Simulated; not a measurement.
**PbS: response to strain**

Aim: deform PbS (equal xx and yy strain of -3 %) and compute stress, forces and field gradients with LAPW, PAW and all-electron datasets made for the crystal.

Computed with an electronic-structure code (DFT PBEsol, scalar-relativistic, unless a step's input says otherwise).

**1. The system as given**

The structure is monoclinic, space group C2/m (No. 12). The conventional cell has a = 5.881 Å, b = 5.800 Å, c = 11.759 Å, α = 90.00°, β = 95.27°, γ = 90.00°. Pb (site symmetry m) has 5 S at 2.75 to 2.98 Å as nearest neighbours. S (site symmetry m) is surrounded by 5 Pb at 2.75 to 2.98 Å.

As a file:

```xyz
4
Lattice="2.9405 -2.9000 0.0000 2.9405 2.9000 0.0000 -1.0801 0.0000 11.7093" Properties=species:S:1:pos:R:3 pbc="T T T"
Pb    3.8740    0.0000    7.4516
Pb    0.9270    0.0000    4.2577
S     0.9319    0.0000    7.0092
S     3.8690    0.0000    4.7001
```

Atoms are numbered in the order of the input: Pb1, Pb2, S3, S4.

**2. After the deformation**

Space group C2/m before, C2/m after.

**3. LAPW, all electrons**

Contents of input.yaml:

```yaml
crystal:
  lattice:
    - [2.852285, -2.813, 0.0]
    - [2.852285, 2.813, 0.0]
    - [-1.0476485, 0.0, 11.70929]
  atoms:
    - { symbol: Pb, position: [0.7756, 0.7756, 0.63638] }
    - { symbol: Pb, position: [0.2244, 0.2244, 0.36362] }
    - { symbol: S, position: [0.2684, 0.2684, 0.5986] }
    - { symbol: S, position: [0.7316, 0.7316, 0.4014] }
kpoints:
  mp_grid: { grid: [7, 7, 3] }
  band_path:
    path:
      - [0.0, 0.0, 0.0]
      - [-0.4951073828, 0.4951073828, 0.0]
      - [-0.5048926172, -0.4951073828, 0.0]
      - [-0.5, -0.5, 0.0]
      - [0.0, 0.0, 0.0]
      - [-0.5, -0.5, 0.5]
      - [-0.5154917668, -0.4845082332, 0.5]
      - [-0.4845082332, 0.4845082332, 0.5]
      - [0.0, 0.0, 0.5]
    npoints: 5
scf:
  occupations: { method: fermi_dirac, width: 0.01 }
hamiltonian:
  xc: pbesol
  pseudopotentials: { kind: all_electron, lapw: { basis_error: 0.0005 } }
output:
  forces: true
  stress: true
  eigenvalues: true
```

Launch:

```console
$ dft run input.yaml --threads 1 --pin off --max-ram 6144MiB --backend cpu --events-out ev --progress --plain --runs-dir out
```

The log of the run, shortened:

```text
LAPW: plane waves up to 7.683 Å⁻¹, error target 5.0e-4 eV per atom; small_component_spin mean_spin; S in spheres of 1.199 Å, 14 of its electrons in bands, Dirac shells []; Pb in spheres of 1.553 Å, 36 of its electrons in bands, Dirac shells []
[...]
Pseudopotentials: kind: all_electron
Pseudopotential: Pb, LAPW, valence charge 36, Koelling and Harmon's equation, gaussian nucleus
Pseudopotential: S, LAPW, valence charge 14, Koelling and Harmon's equation, gaussian nucleus
Functional definition: PBEsol
[...]
Crystal: 4 atoms, lattice volume = 187.898 Å³
Basis set: ecut = 224.88851596712507 eV, 1411 PW (Γ), exchange–correlation at level 2
Bands: 60, of which v1, the nominal top of the filled ones, is band 50 counted from 1 (49 counted from 0)
Symmetry: 4 space group operations
Space group: C2/m (ITA 12), of the structure as read, at distance tolerance 5.7e-5 Å
k-points: 44 of 147
[...]
SCF iter   1: F=—  HF=-1157524.196548 eV  |F-HF|=—  |Δ(HF+E_count)|=         —  Δρ=2.62e-2  dr2=3.84e0  ethr=3.84e-3  ⟨swp⟩=2.0  Hψ=16980  notcnv=0
[...]
the basis was enlarged: its passes take 773.1 KiB over the memory plan, 1 of 1 planned eigensolver slots
[...]
SCF iter   9: F=-1157522.984408 eV  HF=-1157522.984408 eV  |F-HF|=3.49e-9  |Δ(HF+E_count)|=   2.50e-7  Δρ=2.27e-6  dr2=1.30e-8  ethr=2.86e-10  ⟨swp⟩=3.0  Hψ=7996  notcnv=0
[...]
NSCF: frozen V_eff on 41 k-points
SCF converged after 9 iterations
Free energy (F): -1157522.984408 eV
[...]
E sigma→0 (E₀):  -1157522.984408 eV
Fermi energy:    4.758919 eV
[...]
--- Forces (eV/Å), atoms counted from 1 ---
  atom   1  Pb    -0.00226728    -0.00000000    -0.33245288
  atom   2  Pb     0.00226728     0.00000000     0.33245288
  atom   3  S     -0.00232647    -0.00000000    -0.24763713
  atom   4  S      0.00232647     0.00000000     0.24763713
[...]
--- Stress (GPa, compression-positive) ---
        1.593691       0.000000      -0.010703
        0.000000       2.800478      -0.000000
       -0.010703      -0.000000      -1.393732
  P = ⅓ Tr σ = 1.0001 GPa (10.001 kbar)
--- Band table (eV; the first three rows and the last of 44) ---
[...]
```

Wall time 1.8 min (1 thread of Arm Neoverse V2, shared host); peak memory 0.69 GiB.

Result: pressure 1.00 GPa; gap 0.94 eV; largest force 0.332 eV/Å.

**4. Frozen-core PAW**

Contents of input.yaml:

```yaml
crystal:
  lattice:
    - [2.852285, -2.813, 0.0]
    - [2.852285, 2.813, 0.0]
    - [-1.0476485, 0.0, 11.70929]
  atoms:
    - { symbol: Pb, position: [0.7756, 0.7756, 0.63638] }
    - { symbol: Pb, position: [0.2244, 0.2244, 0.36362] }
    - { symbol: S, position: [0.2684, 0.2684, 0.5986] }
    - { symbol: S, position: [0.7316, 0.7316, 0.4014] }
kpoints:
  mp_grid: { grid: [7, 7, 3] }
scf:
  occupations: { method: fermi_dirac, width: 0.01 }
hamiltonian:
  xc: pbesol
  pseudopotentials: { kind: paw }
output:
  forces: true
  stress: true
  eigenvalues: true
  efg: { contact_densities: true }
```

Launch:

```console
$ dft run input.yaml --threads 1 --pin off --max-ram 6144MiB --backend cpu --events-out ev --progress --plain --runs-dir out
```

The log of the run:

```text
Pb: output.efg is read without spin–orbit coupling, which moves field gradients at and beside such atoms by some per cent and up to a factor of two; PAW files take it under magnetization.noncollinear and magnetization.spin_orbit
Engine: dft
Pseudopotentials: kind: paw
Pseudopotential: Pb, paw, valence charge 14, recommended cutoff 420 eV (normal)
Pseudopotential: S, paw, valence charge 6, recommended cutoff 420 eV (normal)
[... 1 set-up line as earlier in the session ...]
  exchange = pbesol_x
  correlation = pbesol_c
Crystal: 4 atoms, lattice volume = 187.898 Å³
Basis set: ecut = 420 eV, 3689 PW (Γ), exchange–correlation on 54×54×160 points (8 copies of the dense FFT grid, shifted against one another)
Bands: 24, of which v1, the nominal top of the filled ones, is band 20 counted from 1 (19 counted from 0)
[... 2 set-up lines as earlier in the session ...]
k-points: 44 of 147
Non-local potential: Pb, projectors of the file, l = 0: 2, l = 1: 2, l = 2: 2, l = 3: 2
Non-local potential: S, projectors of the file, l = 0: 2, l = 1: 2, l = 2: 2
PAW form: soft (Blöchl's): semilocal exchange-correlation on the pseudo side does not see the compensation charge
PAW frozen core: Pb, regenerated for the run's functional, and the local potential with it (the file was generated under x = pbe(κ = 0.804, μ = 0.2195149727645171), c = pbe(β = 0.06672455060314922))
PAW frozen core: S, regenerated for the run's functional, and the local potential with it (the file was generated under x = pbe(κ = 0.804, μ = 0.2195149727645171), c = pbe(β = 0.06672455060314922))
PAW one-centre angular grid: Pb, 590 points (default); XC on 64 Gauss nodes
PAW one-centre angular grid: S, 110 points (default); XC on 64 Gauss nodes
Initial density: superposition of atomic densities (neutral atoms: chi_scale 0, normalization atom), corrected by the library's trained network
Initial wavefunctions: pseudopotential atomic-orbital guess
Functional: x = pbesol(κ = 0.804, μ = 0.12345679012345678), c = pbesol(β = 0.046)
SCF iter   1: F=—  HF=-25281.307984 eV  |F-HF|=—  |Δ(HF+E_count)|=         —  Δρ=2.82e-3  dr2=3.40e-2  ethr=1.77e-3  ⟨swp⟩=8.2  Hψ=5759  notcnv=0
preconditioner: auto → Resta (q_TF=auto, 2.108 Å⁻¹)  ε∞=2.5  [insulator: Δε(μ)=0.982 eV  Ē_g=13.829 eV  σ=0.010 eV  W_gap=1.00  n_scr=26 (ndim 8)  ℏωp=17.1 eV  f_vac=0.430  D(μ)=0.00/eV (n_scr^D=0)  ε∞_Penn≈2.5]
SCF iter   2: F=—  HF=-25281.300981 eV  |F-HF|=—  |Δ(HF+E_count)|=   7.00e-3  Δρ=1.05e-3  dr2=6.75e-3  ethr=8.50e-5  ⟨swp⟩=2.1  Hψ=1868  notcnv=0
SCF iter   3: F=—  HF=-25281.300541 eV  |F-HF|=—  |Δ(HF+E_count)|=   4.40e-4  Δρ=4.79e-4  dr2=1.56e-3  ethr=1.69e-5  ⟨swp⟩=3.4  Hψ=1947  notcnv=0
SCF iter   4: F=—  HF=-25281.300557 eV  |F-HF|=—  |Δ(HF+E_count)|=   1.63e-5  Δρ=1.71e-4  dr2=3.45e-4  ethr=3.89e-6  ⟨swp⟩=2.6  Hψ=1723  notcnv=0
SCF iter   5: F=—  HF=-25281.300624 eV  |F-HF|=—  |Δ(HF+E_count)|=   6.70e-5  Δρ=8.28e-5  dr2=6.74e-5  ethr=8.62e-7  ⟨swp⟩=2.4  Hψ=1552  notcnv=0
SCF iter   6: F=—  HF=-25281.300702 eV  |F-HF|=—  |Δ(HF+E_count)|=   7.78e-5  Δρ=3.14e-5  dr2=5.49e-6  ethr=1.69e-7  ⟨swp⟩=2.7  Hψ=1865  notcnv=0
SCF iter   7: F=—  HF=-25281.300713 eV  |F-HF|=—  |Δ(HF+E_count)|=   1.12e-5  Δρ=7.11e-6  dr2=2.95e-7  ethr=1.37e-8  ⟨swp⟩=2.0  Hψ=1547  notcnv=0
SCF iter   8: F=-25281.300714 eV  HF=-25281.300714 eV  |F-HF|=2.95e-8  |Δ(HF+E_count)|=   6.84e-7  Δρ=1.95e-6  dr2=1.06e-8  ethr=2.50e-10  ⟨swp⟩=7.5  Hψ=5296  notcnv=0
SCF 1 converged in 8 iterations: F = -25281.300714 eV  dr2 = 1.06e-8
SCF converged after 8 iterations
Free energy (F): -25281.300714 eV
Harris-Foulkes:  -25281.300714 eV  (|F-HF|=2.95e-8)
Internal energy: -25281.300714 eV  (E = F + TS)
E sigma→0 (E₀):  -25281.300714 eV
Fermi energy:    3.063607 eV
--- Per-component energies (eV) ---
  E_band       = -324.727638
  E_kinetic    = 790.450357
  E_local      = -7493.588857  (includes V_loc(G=0)·N_el)
  E_nonlocal   = 762.026444
  E_hartree    = 3366.830348
  E_xc         = -631.078001
  E_vxc        = -440.946134  (∫ρ·V_xc dr)
  E_paw        = -21677.262509  (= ΣΔE_a)
  E_vpaw       = -676.327580  (= ΣTr[D̂ρ^β])
  E_aug_tail   = 0.000095  (compensation charges beyond the density's cutoff)
  E_ewald      = -398.926723
  E_core_change = 0.248132  (= ΣΔE_core)
  E_smearing   = -0.000000  (= −TS)
  E_closure    = -0.000000  (closes the sum)
  Σ components = -25281.300714   (vs F -25281.300714, Δ=0.00e0)
--- Forces (eV/Å), atoms counted from 1 ---
  atom   1  Pb    -0.00227155    -0.00000000    -0.33360956
  atom   2  Pb     0.00227155     0.00000000     0.33360956
  atom   3  S     -0.00232807    -0.00000000    -0.24755699
  atom   4  S      0.00232807     0.00000000     0.24755699
  max |Σ_I F_I| component: 0.00e0 eV/Å
--- Stress (GPa, compression-positive) ---
        1.588297       0.000000      -0.010715
        0.000000       2.795395      -0.000000
       -0.010715      -0.000000      -1.397050
  P = ⅓ Tr σ = 0.9955 GPa (9.955 kbar)
--- PAW observables at the nuclei: V_zz in 10²¹ V/m², potentials from the cell's mean, atoms counted from 1 ---
  atom   1  Pb V_zz =    +4.651354   η = 0.1910   by run symmetry: allowed
            electrostatic potential = -17471.491938 V   contact ρ = 16511878.785036 e/Å³
  atom   2  Pb V_zz =    +4.651354   η = 0.1910   by run symmetry: allowed
            electrostatic potential = -17471.491938 V   contact ρ = 16511878.785036 e/Å³
  atom   3  S  V_zz =    -0.633129   η = 0.3886   by run symmetry: allowed
            electrostatic potential = -1629.949409 V   contact ρ = 19702.705809 e/Å³
  atom   4  S  V_zz =    -0.633129   η = 0.3886   by run symmetry: allowed
            electrostatic potential = -1629.949409 V   contact ρ = 19702.705809 e/Å³
--- Band table (eV; the first three rows and the last of 44) ---
  k-point 0: bands = ["-13.8543", "-13.7412", "-13.7306", "-13.7199", "-13.6807", "-13.6785", "-13.6676", "-13.6581", "-13.6500", "-13.6443", "-10.7851", "-9.1804", "-4.4980", "-2.8089", "-1.0765", "-0.3408", "-0.1916", "0.7781", "0.9059", "2.5273", "3.6217", "5.5045", "7.2153", "8.0074"]
  k-point 1: bands = ["-13.8542", "-13.7412", "-13.7306", "-13.7199", "-13.6807", "-13.6785", "-13.6676", "-13.6581", "-13.6500", "-13.6443", "-10.7851", "-9.1804", "-4.4981", "-2.8085", "-1.0755", "-0.3408", "-0.1916", "0.7781", "0.9059", "2.5274", "3.5378", "5.9640", "7.2083", "7.2153"]
  k-point 2: bands = ["-13.8390", "-13.7371", "-13.7199", "-13.7079", "-13.6825", "-13.6808", "-13.6765", "-13.6631", "-13.6563", "-13.6466", "-10.6453", "-9.1166", "-4.8742", "-3.2849", "-1.0736", "-0.1082", "0.0208", "0.9937", "1.3794", "2.3840", "3.8078", "5.6484", "6.7203", "7.3116"]
  k-point 43: bands = ["-13.8638", "-13.8622", "-13.7107", "-13.7077", "-13.6891", "-13.6860", "-13.6640", "-13.6590", "-13.6105", "-13.6103", "-8.8162", "-8.7499", "-4.6528", "-4.5868", "-2.1791", "-1.7719", "-0.8301", "-0.4077", "0.7686", "0.8739", "5.7480", "6.0933", "7.0767", "7.3823"]
```

Wall time 15 s (1 thread of Arm Neoverse V2, shared host); peak memory 0.52 GiB.

In short: pressure 1.00 GPa; gap on the k mesh 0.97 eV (an odd mesh misses the zone boundary); largest force 0.334 eV/Å; Vzz Pb1 4.65 (η = 0.19), S3 -0.63 (η = 0.39) (10²¹ V/m²).

**5. All-electron PAW on datasets made for the crystal**

Edit input.yaml of step 4 so:

```diff
@@ -16,3 +16,3 @@
   xc: pbesol
-  pseudopotentials: { kind: paw }
+  pseudopotentials: { kind: all_electron, datasets: crystal }
 output:
```

Launch:

```console
$ dft run input.yaml --threads 1 --pin off --max-ram 6144MiB --backend cpu --events-out ev --progress --plain --runs-dir out
```

The log of the run:

```text
hamiltonian.pseudopotentials.datasets: crystal makes datasets for this crystal and solves the spheres of its atoms anew in each pass: cutoff 240.0 eV, the density's 960.0 eV; for an error of 0.50 meV an atom under PBE, 2.0 meV for the cell; an energy difference from a run of another recipe may be off by several times the error for the cell, under r2SCAN by more, where some 0.1 meV an atom stays at smaller errors; S in spheres of 1.371 Å, 6 of its electrons in bands; Pb in spheres of 1.376 Å, 14 of its electrons in bands
Pb: output.efg is read without spin–orbit coupling, which moves field gradients at and beside such atoms by some per cent and up to a factor of two; PAW files take it under magnetization.noncollinear and magnetization.spin_orbit
[... 2 set-up lines as earlier in the session ...]
Pseudopotential: Pb, paw, valence charge 14, recommended cutoff 240 eV (normal), Koelling and Harmon's equation, gaussian nucleus
Pseudopotential: S, paw, valence charge 6, recommended cutoff 240 eV (normal), Koelling and Harmon's equation, gaussian nucleus
[... 3 set-up lines as earlier in the session ...]
Crystal: 4 atoms, lattice volume = 187.898 Å³
Basis set: ecut = 240 eV, 1567 PW (Γ), exchange–correlation on 48×48×120 points (8 copies of the dense FFT grid, shifted against one another)
Bands: 24, of which v1, the nominal top of the filled ones, is band 20 counted from 1 (19 counted from 0)
[... 2 set-up lines as earlier in the session ...]
k-points: 44 of 147
Non-local potential: Pb, projectors of the file, l = 0: 1, l = 1: 1, l = 2: 2
Non-local potential: S, projectors of the file, l = 0: 1, l = 1: 1, l = 2: 2
[... 1 set-up line as earlier in the session ...]
PAW one-centre angular grid: Pb, 590 points (default); XC on its mesh's 1809 points in the sphere
PAW one-centre angular grid: S, 110 points (default); XC on its mesh's 1987 points in the sphere
Initial density: superposition of atomic densities (neutral atoms: chi_scale 0, normalization atom)
[... 2 set-up lines as earlier in the session ...]
iter 1 solved again at ethr=1.07e-2 eV; its pass at ethr=1.00e-1 eV (dr2=4.30e0 eV) is discarded
SCF iter   1: F=—  HF=-1157524.131839 eV  |F-HF|=—  |Δ(HF+E_count)|=         —  Δρ=2.77e-2  dr2=4.22e0  ethr=1.07e-2  ⟨swp⟩=2.9  Hψ=5153  notcnv=0
preconditioner: auto → Resta (q_TF=auto, 2.108 Å⁻¹)  ε∞=2.5  [insulator: Δε(μ)=2.130 eV  Ē_g=13.857 eV  σ=0.010 eV  W_gap=1.00  n_scr=26 (ndim 8)  ℏωp=17.1 eV  f_vac=0.400  D(μ)=0.00/eV (n_scr^D=0)  ε∞_Penn≈2.5  vacuum switching on, ρ_ref=1.4e-2 e/Å³]
iter 2 solved again at ethr=5.29e-4 eV; its pass at ethr=1.06e-2 eV (dr2=2.12e-1 eV) is discarded
SCF iter   2: F=—  HF=-1157523.022928 eV  |F-HF|=—  |Δ(HF+E_count)|=    1.11e0  Δρ=1.03e-2  dr2=2.14e-1  ethr=5.29e-4  ⟨swp⟩=3.8  Hψ=5319  notcnv=0  defer=8
SCF iter   3: F=—  HF=-1157522.980375 eV  |F-HF|=—  |Δ(HF+E_count)|=   4.26e-2  Δρ=5.05e-3  dr2=5.01e-2  ethr=5.29e-4  ⟨swp⟩=3.5  Hψ=2222  notcnv=1  defer=16
SCF iter   4: F=—  HF=-1157522.979872 eV  |F-HF|=—  |Δ(HF+E_count)|=   5.03e-4  Δρ=1.18e-3  dr2=4.19e-3  ethr=1.25e-4  ⟨swp⟩=5.2  Hψ=2671  notcnv=1  defer=21
SCF iter   5: F=—  HF=-1157522.984692 eV  |F-HF|=—  |Δ(HF+E_count)|=   4.82e-3  Δρ=3.82e-4  dr2=3.44e-4  ethr=1.05e-5  ⟨swp⟩=4.7  Hψ=3191  notcnv=0  defer=23
SCF iter   6: F=—  HF=-1157522.984926 eV  |F-HF|=—  |Δ(HF+E_count)|=   2.34e-4  Δρ=1.57e-4  dr2=6.93e-5  ethr=8.61e-7  ⟨swp⟩=3.8  Hψ=2384  notcnv=0  defer=17
SCF iter   7: F=—  HF=-1157522.985020 eV  |F-HF|=—  |Δ(HF+E_count)|=   9.38e-5  Δρ=2.08e-5  dr2=1.39e-6  ethr=1.73e-7  ⟨swp⟩=3.7  Hψ=2541  notcnv=0  defer=17
SCF iter   8: F=-1157522.985020 eV  HF=-1157522.985020 eV  |F-HF|=3.10e-8  |Δ(HF+E_count)|=   4.69e-7  Δρ=6.09e-6  dr2=6.79e-8  ethr=3.48e-9  ⟨swp⟩=3.5  Hψ=2699  notcnv=0  defer=9
SCF 1 converged in 8 iterations: F = -1157522.985022 eV  dr2 = 6.79e-8
  Residual-converged pass: ⟨swp⟩=4.8  Hψ=3442  notcnv=0  max |occ|·‖R‖ = 6.6e-6 eV (tolerance 6.7e-6 eV)  dr2=7.01e-8  dr2_onsite=6.88e-8  max |Δocc| = 0.0e0
SCF converged after 8 iterations
Free energy (F): -1157522.985022 eV
Harris-Foulkes:  -1157522.985023 eV  (|F-HF|=3.10e-8)
Internal energy: -1157522.985022 eV  (E = F + TS)
E sigma→0 (E₀):  -1157522.985022 eV
Past the cutoff: the bands carry plane waves up to 1.75 times it, of which those up to 1.5 times it add -0.000380 eV an atom, each by itself; the spheres take 0.000644 eV an atom off the energy for waves past 1.75 times it
By the cutoff:   a pressure is off by up to 0.007 GPa (1.2 times the spheres' own share and the shells' term, over an atom's volume, and 0.004 GPa: a bound that held against runs at twice the plane waves)
Past the cutoffs: a stress includes 0.0013 GPa for waves and charges beyond them, in addition to the slope of what the spheres take
In the spheres:  the bands' charges fall short by 5.8e-7 e at most (sound up to 1e-3)
Fermi energy:    4.758856 eV
--- Per-component energies (eV) ---
  The terms above E_closure are by the made datasets' own strengths, without shells solved beside the bands.
--- Forces (eV/Å), atoms counted from 1 ---
  atom   1  Pb    -0.00226959    -0.00000000    -0.33204889
  atom   2  Pb     0.00226959     0.00000000     0.33204889
  atom   3  S     -0.00232404    -0.00000000    -0.24745545
  atom   4  S      0.00232404     0.00000000     0.24745545
  max |Σ_I F_I| component: 5.55e-17 eV/Å
--- Stress (GPa, compression-positive) ---
        1.593689       0.000000      -0.010705
        0.000000       2.800765      -0.000000
       -0.010705      -0.000000      -1.392909
  P = ⅓ Tr σ = 1.0005 GPa (10.005 kbar)
--- PAW observables at the nuclei: V_zz in 10²¹ V/m², potentials from the cell's mean, atoms counted from 1 ---
  atom   1  Pb V_zz =    +4.559781   η = 0.0702   by run symmetry: allowed
            electrostatic potential = -17468.322291 V   contact ρ = 16500403.878235 e/Å³
  atom   2  Pb V_zz =    +4.559781   η = 0.0702   by run symmetry: allowed
            electrostatic potential = -17468.322291 V   contact ρ = 16500403.878235 e/Å³
  atom   3  S  V_zz =    -0.635471   η = 0.3816   by run symmetry: allowed
            electrostatic potential = -1628.466734 V   contact ρ = 19720.650905 e/Å³
  atom   4  S  V_zz =    -0.635471   η = 0.3816   by run symmetry: allowed
            electrostatic potential = -1628.466734 V   contact ρ = 19720.650905 e/Å³
--- Band table (eV; the first three rows and the last of 44) ---
  k-point 0: bands = ["-12.1644", "-12.0516", "-12.0421", "-12.0314", "-11.9907", "-11.9893", "-11.9797", "-11.9702", "-11.9600", "-11.9551", "-9.0900", "-7.4863", "-2.8021", "-1.1134", "0.6178", "1.3534", "1.5027", "2.4721", "2.6001", "4.2217", "5.3174"]
  k-point 1: bands = ["-12.1644", "-12.0516", "-12.0421", "-12.0314", "-11.9907", "-11.9893", "-11.9797", "-11.9702", "-11.9600", "-11.9551", "-9.0900", "-7.4863", "-2.8022", "-1.1130", "0.6188", "1.3534", "1.5027", "2.4721", "2.6001", "4.2218", "5.2337"]
  k-point 2: bands = ["-12.1492", "-12.0475", "-12.0314", "-12.0193", "-11.9928", "-11.9918", "-11.9886", "-11.9747", "-11.9665", "-11.9572", "-8.9502", "-7.4225", "-3.1783", "-1.5896", "0.6208", "1.5861", "1.7152", "2.6877", "3.0736", "4.0783", "5.5038"]
  k-point 43: bands = ["-12.1749", "-12.1739", "-12.0207", "-12.0184", "-12.0000", "-11.9963", "-11.9740", "-11.9698", "-11.9222", "-11.9220", "-7.1223", "-7.0560", "-2.9571", "-2.8912", "-0.4845", "-0.0774", "0.8643", "1.2866", "2.4629", "2.5682", "7.4433"]
```

Wall time 19 s (1 thread of Arm Neoverse V2, shared host); peak memory 0.7 GiB.

Read from it: pressure 1.00 GPa; gap on the k mesh 0.97 eV (an odd mesh misses the zone boundary); largest force 0.332 eV/Å; Vzz Pb1 4.56 (η = 0.07), S3 -0.64 (η = 0.38) (10²¹ V/m²).

**6. Stress and forces compared**

Stress (GPa, compression positive):

```tsv
method	xx	yy	zz	yz	xz	xy
LAPW	1.59	2.80	-1.39	0.00	-0.01	0.00
PAW	1.59	2.80	-1.40	0.00	-0.01	0.00
crystal datasets	1.59	2.80	-1.39	0.00	-0.01	0.00
```

Forces (eV/Å):

```tsv
atom	LAPW x	LAPW y	LAPW z	PAW x	PAW y	PAW z	crystal datasets x	crystal datasets y	crystal datasets z
Pb1	-0.002	0.000	-0.332	-0.002	0.000	-0.334	-0.002	0.000	-0.332
Pb2	0.002	0.000	0.332	0.002	0.000	0.334	0.002	0.000	0.332
S3	-0.002	0.000	-0.248	-0.002	0.000	-0.248	-0.002	0.000	-0.247
S4	0.002	0.000	0.248	0.002	0.000	0.248	0.002	0.000	0.247
```

| method | pressure (GPa) | gap on the k mesh (eV) | largest force (eV/Å) | Vzz Pb1 (10²¹ V/m²) | Vzz S3 (10²¹ V/m²) | SCF cycles, all passes |
| --- | --- | --- | --- | --- | --- | --- |
| LAPW | 1.00 | 0.97 | 0.332 | – | – | 9 |
| PAW | 1.00 | 0.97 | 0.334 | 4.65 | -0.63 | 8 |
| crystal datasets | 1.00 | 0.97 | 0.332 | 4.56 | -0.64 | 8 |

**7. Summary of results**

| quantity | value |
| --- | --- |
| pressure | LAPW 1.00, PAW 1.00, crystal datasets 1.00 GPa |
| largest shear or deviatoric stress (LAPW) | 2.39 GPa |

**Reading.** The largest part of the stress beyond the pressure is 2.39 GPa in size, in the zz component; the atoms are carried along and not relaxed. No run of the undeformed cell stands beside it, so the pressure holds what the given cell had before the change. PAW: stress within 0.01 GPa of LAPW, forces within 1 meV/Å. Crystal datasets: stress within 0.01 GPa of LAPW, forces within 1 meV/Å. Spin-orbit coupling is left out, though the cell holds Pb; in elements this heavy it can shift bands and gaps by tenths of an eV.

These are semilocal Kohn-Sham gaps, which aren't the measured quantity. Such gaps usually fall short of the measured ones; spin-orbit coupling, left out here, narrows gaps with Pb, so the two errors partly cancel.
